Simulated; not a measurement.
# TaN: interstitial B

Aim: put interstitial B into a supercell of TaN (P6_3/mmc host), relax it, and see where its spin, its levels and any extra charge sit.

Computed with an electronic-structure code (DFT PBE, scalar-relativistic, plane waves, PAW, unless a step's input says otherwise).

## 1. Starting point

It takes space group P6_3/mmc (No. 194, hexagonal). Conventional cell: a = 3.048 Å, b = 3.048 Å, c = 4.918 Å, α = 90.00°, β = 90.00°, γ = 120.00°. Around Ta (site symmetry -3m) lie 6 N at 2.15 Å and 2 Ta at 2.46 Å. N (site symmetry -6m2) has 6 Ta at 2.15 Å in its first shell of neighbours.

Structure file:

```cif
data_structure
_symmetry_space_group_name_H-M 'P 1'
_symmetry_Int_Tables_number 1
_cell_length_a 7.2151
_cell_length_b 7.2151
_cell_length_c 10.3827
_cell_angle_alpha 108.837
_cell_angle_beta 108.837
_cell_angle_gamma 94.058
_cell_volume 474.82
loop_
_atom_site_label
_atom_site_type_symbol
_atom_site_fract_x
_atom_site_fract_y
_atom_site_fract_z
_atom_site_occupancy
Ta1 Ta 0.00000 0.00000 0.00000 1
Ta2 Ta 0.50000 0.50000 0.00000 1
Ta3 Ta 0.33333 0.83333 0.16667 1
Ta4 Ta 0.83333 0.33333 0.16667 1
Ta5 Ta 0.66667 0.66667 0.33333 1
Ta6 Ta 0.16667 0.16667 0.33333 1
Ta7 Ta 0.00000 0.50000 0.50000 1
Ta8 Ta 0.50000 0.00000 0.50000 1
Ta9 Ta 0.33333 0.33333 0.66667 1
Ta10 Ta 0.83333 0.83333 0.66667 1
Ta11 Ta 0.66667 0.16667 0.83333 1
Ta12 Ta 0.16667 0.66667 0.83333 1
Ta13 Ta 0.25000 0.25000 0.00000 1
Ta14 Ta 0.75000 0.75000 0.00000 1
Ta15 Ta 0.58333 0.08333 0.16667 1
Ta16 Ta 0.08333 0.58333 0.16667 1
Ta17 Ta 0.91667 0.91667 0.33333 1
Ta18 Ta 0.41667 0.41667 0.33333 1
Ta19 Ta 0.25000 0.75000 0.50000 1
Ta20 Ta 0.75000 0.25000 0.50000 1
Ta21 Ta 0.58333 0.58333 0.66667 1
Ta22 Ta 0.08333 0.08333 0.66667 1
Ta23 Ta 0.91667 0.41667 0.83333 1
Ta24 Ta 0.41667 0.91667 0.83333 1
N1 N 0.29167 0.12500 0.16667 1
N2 N 0.79167 0.62500 0.16667 1
N3 N 0.62500 0.95833 0.33333 1
N4 N 0.12500 0.45833 0.33333 1
N5 N 0.95833 0.79167 0.50000 1
N6 N 0.45833 0.29167 0.50000 1
N7 N 0.29167 0.62500 0.66667 1
N8 N 0.79167 0.12500 0.66667 1
N9 N 0.62500 0.45833 0.83333 1
N10 N 0.12500 0.95833 0.83333 1
N11 N 0.95833 0.29167 0.00000 1
N12 N 0.45833 0.79167 0.00000 1
N13 N 0.37500 0.54167 0.16667 1
N14 N 0.87500 0.04167 0.16667 1
N15 N 0.70833 0.37500 0.33333 1
N16 N 0.20833 0.87500 0.33333 1
N17 N 0.04167 0.20833 0.50000 1
N18 N 0.54167 0.70833 0.50000 1
N19 N 0.37500 0.04167 0.66667 1
N20 N 0.87500 0.54167 0.66667 1
N21 N 0.70833 0.87500 0.83333 1
N22 N 0.20833 0.37500 0.83333 1
N23 N 0.04167 0.70833 0.00000 1
N24 N 0.54167 0.20833 0.00000 1
```

The runs take a perfect supercell of 48 atoms; the defect goes to fractional position (0.333, 1.000, 0.000).

## 2. The perfect supercell

input.yaml reads:

```yaml
crystal:
  lattice:
    - [-4.572, 2.639645, 4.918]
    - [4.572, -2.639645, 4.918]
    - [4.572, 7.918936, -4.918]
  atoms:
    - { symbol: Ta, position: [0.0, 0.0, 0.0] }
    - { symbol: Ta, position: [0.5, 0.5, 0.0] }
    - { symbol: Ta, position: [0.333333, 0.833333, 0.166667] }
    - { symbol: Ta, position: [0.833333, 0.333333, 0.166667] }
    - { symbol: Ta, position: [0.666667, 0.666667, 0.333333] }
    - { symbol: Ta, position: [0.166667, 0.166667, 0.333333] }
    - { symbol: Ta, position: [0.0, 0.5, 0.5] }
    - { symbol: Ta, position: [0.5, 0.0, 0.5] }
    - { symbol: Ta, position: [0.333333, 0.333333, 0.666667] }
    - { symbol: Ta, position: [0.833333, 0.833333, 0.666667] }
    - { symbol: Ta, position: [0.666667, 0.166667, 0.833333] }
    - { symbol: Ta, position: [0.166667, 0.666667, 0.833333] }
    - { symbol: Ta, position: [0.25, 0.25, 0.0] }
    - { symbol: Ta, position: [0.75, 0.75, 0.0] }
    - { symbol: Ta, position: [0.583333, 0.083333, 0.166667] }
    - { symbol: Ta, position: [0.083333, 0.583333, 0.166667] }
    - { symbol: Ta, position: [0.916667, 0.916667, 0.333333] }
    - { symbol: Ta, position: [0.416667, 0.416667, 0.333333] }
    - { symbol: Ta, position: [0.25, 0.75, 0.5] }
    - { symbol: Ta, position: [0.75, 0.25, 0.5] }
    - { symbol: Ta, position: [0.583333, 0.583333, 0.666667] }
    - { symbol: Ta, position: [0.083333, 0.083333, 0.666667] }
    - { symbol: Ta, position: [0.916667, 0.416667, 0.833333] }
    - { symbol: Ta, position: [0.416667, 0.916667, 0.833333] }
    - { symbol: "N", position: [0.291666, 0.125, 0.166667] }
    - { symbol: "N", position: [0.791666, 0.625, 0.166667] }
    - { symbol: "N", position: [0.625, 0.958334, 0.333333] }
    - { symbol: "N", position: [0.125, 0.458334, 0.333333] }
    - { symbol: "N", position: [0.958333, 0.791667, 0.5] }
    - { symbol: "N", position: [0.458333, 0.291667, 0.5] }
    - { symbol: "N", position: [0.291666, 0.625, 0.666667] }
    - { symbol: "N", position: [0.791666, 0.125, 0.666667] }
    - { symbol: "N", position: [0.625, 0.458334, 0.833333] }
    - { symbol: "N", position: [0.125, 0.958334, 0.833333] }
    - { symbol: "N", position: [0.958333, 0.291667, 0.0] }
    - { symbol: "N", position: [0.458333, 0.791667, 0.0] }
    - { symbol: "N", position: [0.375, 0.541666, 0.166667] }
    - { symbol: "N", position: [0.875, 0.041666, 0.166667] }
    - { symbol: "N", position: [0.708334, 0.375, 0.333333] }
    - { symbol: "N", position: [0.208334, 0.875, 0.333333] }
    - { symbol: "N", position: [0.041667, 0.208333, 0.5] }
    - { symbol: "N", position: [0.541667, 0.708333, 0.5] }
    - { symbol: "N", position: [0.375, 0.041666, 0.666667] }
    - { symbol: "N", position: [0.875, 0.541666, 0.666667] }
    - { symbol: "N", position: [0.708334, 0.875, 0.833333] }
    - { symbol: "N", position: [0.208334, 0.375, 0.833333] }
    - { symbol: "N", position: [0.041667, 0.708333, 0.0] }
    - { symbol: "N", position: [0.541667, 0.208333, 0.0] }
basis:
  ecutwfc: 420
  fft_grid_basis: typed
kpoints:
  mp_grid: { grid: [2, 2, 2] }
hamiltonian:
  xc: pbe
  pseudopotentials: { kind: paw }
scf:
  occupations: { method: gaussian, width: 0.05 }
output:
  forces: true
  stress: false
  eigenvalues: true
  bader: false
  write_density: true
  volumetric_format: npy
```

Command:

```bash
$ dft run input.yaml --threads 8 --pin off --max-ram 16384MiB --backend cpu --events-out ev --progress --plain --runs-dir out
```

Output, cut to the lines that bear on the results:

```text
Warning: the atoms were moved onto the symmetric positions of the space group found under crystal.symmetry.tolerance 1.0e-5 (fractional; no operation is sought that the atoms, as they stand in a round, miss by more than twice it, and no atom is moved by as much as it), and the run uses [...]
Warning: RAYON_NUM_THREADS=8 ignored (pool sized by the plan → 8); use --threads N
[...]
Pseudopotentials: kind: paw
Pseudopotential: Ta, paw, valence charge 13, recommended cutoff 420 eV (normal), Ta.paw
Pseudopotential: N, paw, valence charge 5, recommended cutoff 420 eV (normal), N.paw
Functional definition: PBE
[...]
Crystal: 48 atoms, lattice volume = 474.821 Å³
Basis set: ecut = 420 eV, 9315 PW (Γ), exchange–correlation on 100×100×144 points (8 copies of the dense FFT grid, shifted against one another)
[...]
SCF iter   7: F=-247601.052308 eV  HF=-247601.052308 eV  |F-HF|=5.82e-10  |Δ(HF+E_count)|=   4.50e-8  Δρ=1.73e-6  dr2=9.06e-9  ethr=2.31e-11  ⟨swp⟩=31.4  Hψ=5954  notcnv=0
[...]
SCF converged after 7 iterations
Free energy (F): -247601.052308 eV
[...]
E sigma→0 (E₀):  -247601.017772 eV
Entropy (-TS):   -0.069073 eV (-1.439 meV/atom)
Fermi energy:    22.930701 eV
[...]
--- Forces (eV/Å), atoms counted from 1 ---
  atom   1  Ta     0.00000000    -0.00000000     0.00000000
  atom   2  Ta     0.00000000    -0.00000000     0.00000000
  atom   3  Ta    -0.00000000    -0.00000000    -0.00000000
  atom   4  Ta    -0.00000000    -0.00000000    -0.00000000
  atom   5  Ta     0.00000000     0.00000000    -0.00000000
  atom   6  Ta     0.00000000     0.00000000    -0.00000000
  atom   7  Ta     0.00000000     0.00000000     0.00000000
  atom   8  Ta    -0.00000000     0.00000000     0.00000000
[...]
--- Band table (eV; the first three rows and the last of 5) ---
[...]
```

It took 11 s on 8 threads of Arm Neoverse N1, shared host; peak memory 2.9 GiB.

## 3. Relaxing the defect cell

Atoms within 3.2 Å of the site are nudged at random by about 0.03 Å, and the nearest get small starting moments, so that symmetry and spin can break.

input.yaml: that of step 2 with these lines changed.

```diff
@@ -6,5 +6,5 @@
   atoms:
-    - { symbol: Ta, position: [0.0, 0.0, 0.0] }
+    - { symbol: Ta, position: [0.0052050213, 0.0044697861, 0.0085486807] }
     - { symbol: Ta, position: [0.5, 0.5, 0.0] }
-    - { symbol: Ta, position: [0.333333, 0.833333, 0.166667] }
+    - { symbol: Ta, position: [0.3364423081, 0.843547781, 0.1683268454] }
     - { symbol: Ta, position: [0.833333, 0.333333, 0.166667] }
@@ -17,6 +17,6 @@
     - { symbol: Ta, position: [0.666667, 0.166667, 0.833333] }
-    - { symbol: Ta, position: [0.166667, 0.666667, 0.833333] }
-    - { symbol: Ta, position: [0.25, 0.25, 0.0] }
+    - { symbol: Ta, position: [0.1644665987, 0.6702598522, 0.8317480917] }
+    - { symbol: Ta, position: [0.2566052911, 0.2446756254, 0.0021464171] }
     - { symbol: Ta, position: [0.75, 0.75, 0.0] }
-    - { symbol: Ta, position: [0.583333, 0.083333, 0.166667] }
+    - { symbol: Ta, position: [0.579168116, 0.0845205494, 0.1646748045] }
     - { symbol: Ta, position: [0.083333, 0.583333, 0.166667] }
@@ -29,4 +29,4 @@
     - { symbol: Ta, position: [0.916667, 0.416667, 0.833333] }
-    - { symbol: Ta, position: [0.416667, 0.916667, 0.833333] }
-    - { symbol: "N", position: [0.291666, 0.125, 0.166667] }
+    - { symbol: Ta, position: [0.4224594299, 0.9212973461, 0.8343469487] }
+    - { symbol: "N", position: [0.2904263218, 0.1202610545, 0.1580041926], spin: 0.5 }
     - { symbol: "N", position: [0.791666, 0.625, 0.166667] }
@@ -39,5 +39,5 @@
     - { symbol: "N", position: [0.625, 0.458334, 0.833333] }
-    - { symbol: "N", position: [0.125, 0.958334, 0.833333] }
+    - { symbol: "N", position: [0.1228278225, 0.9610781734, 0.8313600627], spin: 0.5 }
     - { symbol: "N", position: [0.958333, 0.291667, 0.0] }
-    - { symbol: "N", position: [0.458333, 0.791667, 0.0] }
+    - { symbol: "N", position: [0.4631019955, 0.7909130548, -0.000310639], spin: 0.5 }
     - { symbol: "N", position: [0.375, 0.541666, 0.166667] }
@@ -52,4 +52,7 @@
     - { symbol: "N", position: [0.208334, 0.375, 0.833333] }
-    - { symbol: "N", position: [0.041667, 0.708333, 0.0] }
-    - { symbol: "N", position: [0.541667, 0.208333, 0.0] }
+    - { symbol: "N", position: [0.0423407618, 0.707217209, 0.002816894] }
+    - { symbol: "N", position: [0.5395516151, 0.2018709341, -0.0036534675] }
+    - { symbol: B, position: [0.3331558601, 1.0008048693, -0.0045071539], spin: 0.5 }
+magnetization:
+  spin_polarized: true
 basis:
@@ -67,5 +70,10 @@
   stress: false
-  eigenvalues: true
+  eigenvalues: false
   bader: false
-  write_density: true
+  write_density: false
   volumetric_format: npy
+  populations: true
+relax:
+  adjacent_minimum: "off"
+  max_steps: 30
+  f_tol: 0.05
```

Command:

```bash
$ dft run input.yaml --threads 8 --pin off --max-ram 16384MiB --backend cpu --events-out ev --progress --plain --runs-dir out
```

Output:

```text
settings of this run that can trade accuracy for cost: output.eigenvalues: false. Do not mix this run's numbers with those of runs without the same settings; the input reference describes each key
Warning: RAYON_NUM_THREADS=8 ignored (pool sized by the plan → 8); use --threads N
Engine: dft, aarch64-unknown-linux-gnu
Pseudopotentials: kind: paw
Pseudopotential: Ta, paw, valence charge 13, recommended cutoff 420 eV (normal), Ta.paw
Pseudopotential: N, paw, valence charge 5, recommended cutoff 420 eV (normal), N.paw
Pseudopotential: B, paw, valence charge 3, recommended cutoff 420 eV (normal), B.paw
Functional definition: PBE
  parameter kappa = 0.804
  parameter beta = 0.06672455060314922
  exchange = pbe_x(kappa = kappa, mu = beta*pi^2/3)
  correlation = pbe_c(beta = beta)
Crystal: 49 atoms, lattice volume = 474.821 Å³
Basis set: ecut = 420 eV, 9315 PW (Γ), exchange–correlation on 100×100×144 points (8 copies of the dense FFT grid, shifted against one another)
Bands: 268, of which v1, the nominal top of the filled ones, is band 218 counted from 1 (217 counted from 0)
Symmetry: 1 space group operations
Space group: P1 (ITA 1), of the structure as read, at distance tolerance 7.8e-5 Å
Magnetic group: BNS 1.1 (UNI 1), of the structure as read, at distance tolerance 7.8e-5 Å
k-points: 8
Non-local potential: Ta, projectors of the file, l = 0: 3, l = 1: 2, l = 2: 2, l = 3: 1
Non-local potential: N, projectors of the file, l = 0: 2, l = 1: 2, l = 2: 1
Non-local potential: B, projectors of the file, l = 0: 2, l = 1: 2, l = 2: 1
PAW form: soft (Blöchl's): semilocal exchange-correlation on the pseudo side does not see the compensation charge
PAW one-centre angular grid: Ta, 590 points (default); XC on 64 Gauss nodes
PAW one-centre angular grid: N, 110 points (default); XC on 64 Gauss nodes
PAW one-centre angular grid: B, 110 points (default); XC on 64 Gauss nodes
Initial density: superposition of atomic densities (chi_scale 0.1, normalization cell, long waves kept (reshape's long-wave potential 0.04 eV rms))
Starting moments: Σ|m| = 2 μB on 4 of 49 sites
Initial wavefunctions: pseudopotential atomic-orbital guess
Functional: x = pbe(κ = 0.804, μ = 0.2195149727645171), c = pbe(β = 0.06672455060314922)
SCF iter   1: F=—  HF=-247730.855232 eV  |F-HF|=—  |Δ(HF+E_count)|=         —  Δρ=3.68e-2 (↑3.68e-2 ↓3.51e-2)  dr2=2.63e1  dr2_m=2.70e-1  M=0.613 μB ∫|m|=0.646 μB  β_m=0.30  ethr=3.10e-3  ⟨swp⟩=6.0  Hψ=15938  notcnv=0  defer=241
Mixer restart at iter 1: flushing history
preconditioner: auto → Kerker (q_TF=auto, 2.689 Å⁻¹)  [metal: Δε(μ)=0.008 eV  Ē_g=10.356 eV  σ=0.050 eV  W_gap=0.09  n_scr=154 (ndim 8)  ℏωp=26.6 eV  f_vac=0.000  D(μ)=30.05/eV (n_scr^D=300)]
spin=Collinear: Kerker preconditioning applied to the charge; magnetization (m = ρ↑ − ρ↓) channel mixes plain (no charge-response kernel on spin).
SCF iter   2: F=—  HF=-247736.132587 eV  |F-HF|=—  |Δ(HF+E_count)|=    5.28e0  Δρ=2.53e-2 (↑2.50e-2 ↓2.53e-2)  dr2=1.31e1  dr2_m=1.58e-1  M=0.557 μB ∫|m|=0.583 μB  β_m=0.58  ethr=3.10e-3  ⟨swp⟩=2.0  Hψ=5050  notcnv=0  defer=623
SCF iter   3: F=—  HF=-247747.481049 eV  |F-HF|=—  |Δ(HF+E_count)|=    1.13e1  Δρ=1.02e-2 (↑8.20e-3 ↓1.02e-2)  dr2=3.65e0  dr2_m=1.89e-2  M=0.243 μB ∫|m|=0.270 μB  β_m=0.79  ethr=3.02e-3  ⟨swp⟩=2.2  Hψ=6004  notcnv=0  defer=664
SCF iter   4: F=—  HF=-247747.601889 eV  |F-HF|=—  |Δ(HF+E_count)|=   1.21e-1  Δρ=4.06e-3 (↑4.06e-3 ↓3.81e-3)  dr2=2.74e-1  dr2_m=2.00e-4  M=0.062 μB ∫|m|=0.074 μB  β_m=0.76  ethr=8.39e-4  ⟨swp⟩=2.8  Hψ=7116  notcnv=0  defer=658
SCF iter   5: F=—  HF=-247747.798228 eV  |F-HF|=—  |Δ(HF+E_count)|=         —  Δρ=1.45e-3 (↑1.45e-3 ↓1.34e-3)  dr2=3.36e-2  dr2_m=5.85e-5  M=0.038 μB ∫|m|=0.045 μB  β_m=0.76  ethr=6.31e-5  ⟨swp⟩=2.0  Hψ=6378  notcnv=0  defer=658
SCF iter   6: F=—  HF=-247747.831560 eV  |F-HF|=—  |Δ(HF+E_count)|=   3.33e-2  Δρ=6.30e-4 (↑6.30e-4 ↓5.89e-4)  dr2=8.49e-3  dr2_m=2.39e-5  M=0.026 μB ∫|m|=0.029 μB  β_m=0.88  ethr=7.72e-6  ⟨swp⟩=2.0  Hψ=6219  notcnv=0  defer=658
[... 114 lines left out ...]
    - { symbol: Ta, position: [0.7650756177168461, 0.22914878704959843, 0.4989964785156989] }
    - { symbol: Ta, position: [0.5662608270221561, 0.6071817427064532, 0.6659311420175875] }
    - { symbol: Ta, position: [0.06506794566683666, 0.10953287784577359, 0.6609757364802893] }
    - { symbol: Ta, position: [0.9294718393887317, 0.39813487649190227, 0.831240679641071] }
    - { symbol: Ta, position: [0.4306168357154331, 0.9003745371461216, 0.8405720823727638] }
    - { symbol: N, position: [0.31542700260479883, 0.14630066750245088, 0.17059023724716205] }
    - { symbol: N, position: [0.8095419121513698, 0.6425114177516853, 0.1661428835230678] }
    - { symbol: N, position: [0.611825775159462, 0.9408915769950138, 0.33625330678684995] }
    - { symbol: N, position: [0.1099632222438984, 0.44288768143327284, 0.33383975901476826] }
    - { symbol: N, position: [0.9744693871858989, 0.8113268009873946, 0.4983912167851631] }
    - { symbol: N, position: [0.4782748867204766, 0.3113650140867372, 0.5010782866349037] }
    - { symbol: N, position: [0.2735536112265804, 0.615778408920251, 0.669383124142838] }
    - { symbol: N, position: [0.7733329163138084, 0.11184684523283929, 0.6654289478555226] }
    - { symbol: N, position: [0.6422371864526599, 0.47736417766632566, 0.8330295107460951] }
    - { symbol: N, position: [0.1253946333856578, 0.9739150085748427, 0.8115997898957837] }
    - { symbol: N, position: [0.9386622562662288, 0.28096897874461874, -0.0026704827685579136] }
    - { symbol: N, position: [0.45162924198944115, 0.7531907840300558, 0.001965078412760529] }
    - { symbol: N, position: [0.39531882289753706, 0.5511270938504909, 0.1652232192285139] }
    - { symbol: N, position: [0.8988387699002502, 0.057457693110682495, 0.16770582009672233] }
    - { symbol: N, position: [0.6956734471268962, 0.3550430641364628, 0.33328148030231824] }
    - { symbol: N, position: [0.191169662934665, 0.8583807197926954, 0.33347840464418943] }
    - { symbol: N, position: [0.06229591453808826, 0.22901298566587586, 0.49748892299534586] }
    - { symbol: N, position: [0.5574414054988979, 0.7239056701832751, 0.49795467811661387] }
    - { symbol: N, position: [0.35911299111379275, 0.023913999660001073, 0.667454455054136] }
    - { symbol: N, position: [0.8583577164768992, 0.5304371593659447, 0.6677125511899941] }
    - { symbol: N, position: [0.7224705080843032, 0.8904158661286539, 0.8298557218638274] }
    - { symbol: N, position: [0.2266248007342901, 0.39449911478821187, 0.831295076677967] }
    - { symbol: N, position: [0.023691937581761857, 0.6935515647672408, 0.0019016254529073129] }
    - { symbol: N, position: [0.5395283808580122, 0.1951892865481166, 0.003238643384168835] }
    - { symbol: B, position: [0.30418845746434703, 0.9905581812061849, 0.021827122427777512] }
--- Löwdin populations: 49 sites ---
  site symbol       q [e]    m [muB]
     0     Ta     12.2522     0.0000
     1     Ta     12.2652     0.0000
     2     Ta     12.2313     0.0000
     3     Ta     12.2582     0.0000
     4     Ta     12.2784     0.0000
     5     Ta     12.2501    -0.0000
     6     Ta     12.2710     0.0000
     7     Ta     12.2830     0.0000
     8     Ta     12.2745     0.0000
     9     Ta     12.2024     0.0000
    10     Ta     12.2652    -0.0000
    11     Ta     12.2088    -0.0000
    12     Ta     12.3246    -0.0000
    13     Ta     12.2226     0.0000
    14     Ta     12.3348    -0.0000
    15     Ta     12.2622    -0.0000
    16     Ta     12.2617     0.0000
    17     Ta     12.2666     0.0000
    18     Ta     12.2603    -0.0000
    19     Ta     12.2675    -0.0000
    20     Ta     12.2601     0.0000
    21     Ta     12.2641     0.0000
    22     Ta     12.2471     0.0000
    23     Ta     12.2984     0.0000
    24      N      5.5158     0.0000
    25      N      5.6641    -0.0000
    26      N      5.6619     0.0000
    27      N      5.6696     0.0000
    28      N      5.6610    -0.0000
    29      N      5.6682    -0.0000
    30      N      5.6716     0.0000
    31      N      5.6648     0.0000
    32      N      5.6650    -0.0000
    33      N      5.6078    -0.0000
    34      N      5.6717    -0.0000
    35      N      5.5962     0.0000
    36      N      5.6607    -0.0000
    37      N      5.6642     0.0000
    38      N      5.6696    -0.0000
    39      N      5.6640     0.0000
    40      N      5.6696    -0.0000
    41      N      5.6665    -0.0000
    42      N      5.6761    -0.0000
    43      N      5.6776     0.0000
    44      N      5.6743    -0.0000
    45      N      5.6665     0.0000
    46      N      5.6924    -0.0000
    47      N      5.6230    -0.0000
    48      B      3.3167    -0.0000
  spilling = 0.003795 (of n_electrons = 435.000000)
settings of this run that can trade accuracy for cost: output.eigenvalues: false. Do not mix this run's numbers with those of runs without the same settings; the input reference describes each key
```

Wall time 8.4 min (8 threads of Arm Neoverse N1, shared host); peak memory 5 GiB.

```tsv
step	energy from step 1 (eV)	largest force component (eV/Å)
1	0.000	8.471
2	-2.881	5.495
3	-4.861	1.007
4	-5.775	3.388
5	-6.799	4.393
6	-9.105	0.855
7	-9.285	0.483
8	-9.327	0.469
9	-9.361	0.481
10	-9.379	0.387
11	-9.405	0.127
12	-9.410	0.072
13	-9.411	0.036
```

(Part 1 of 4 ends here.)
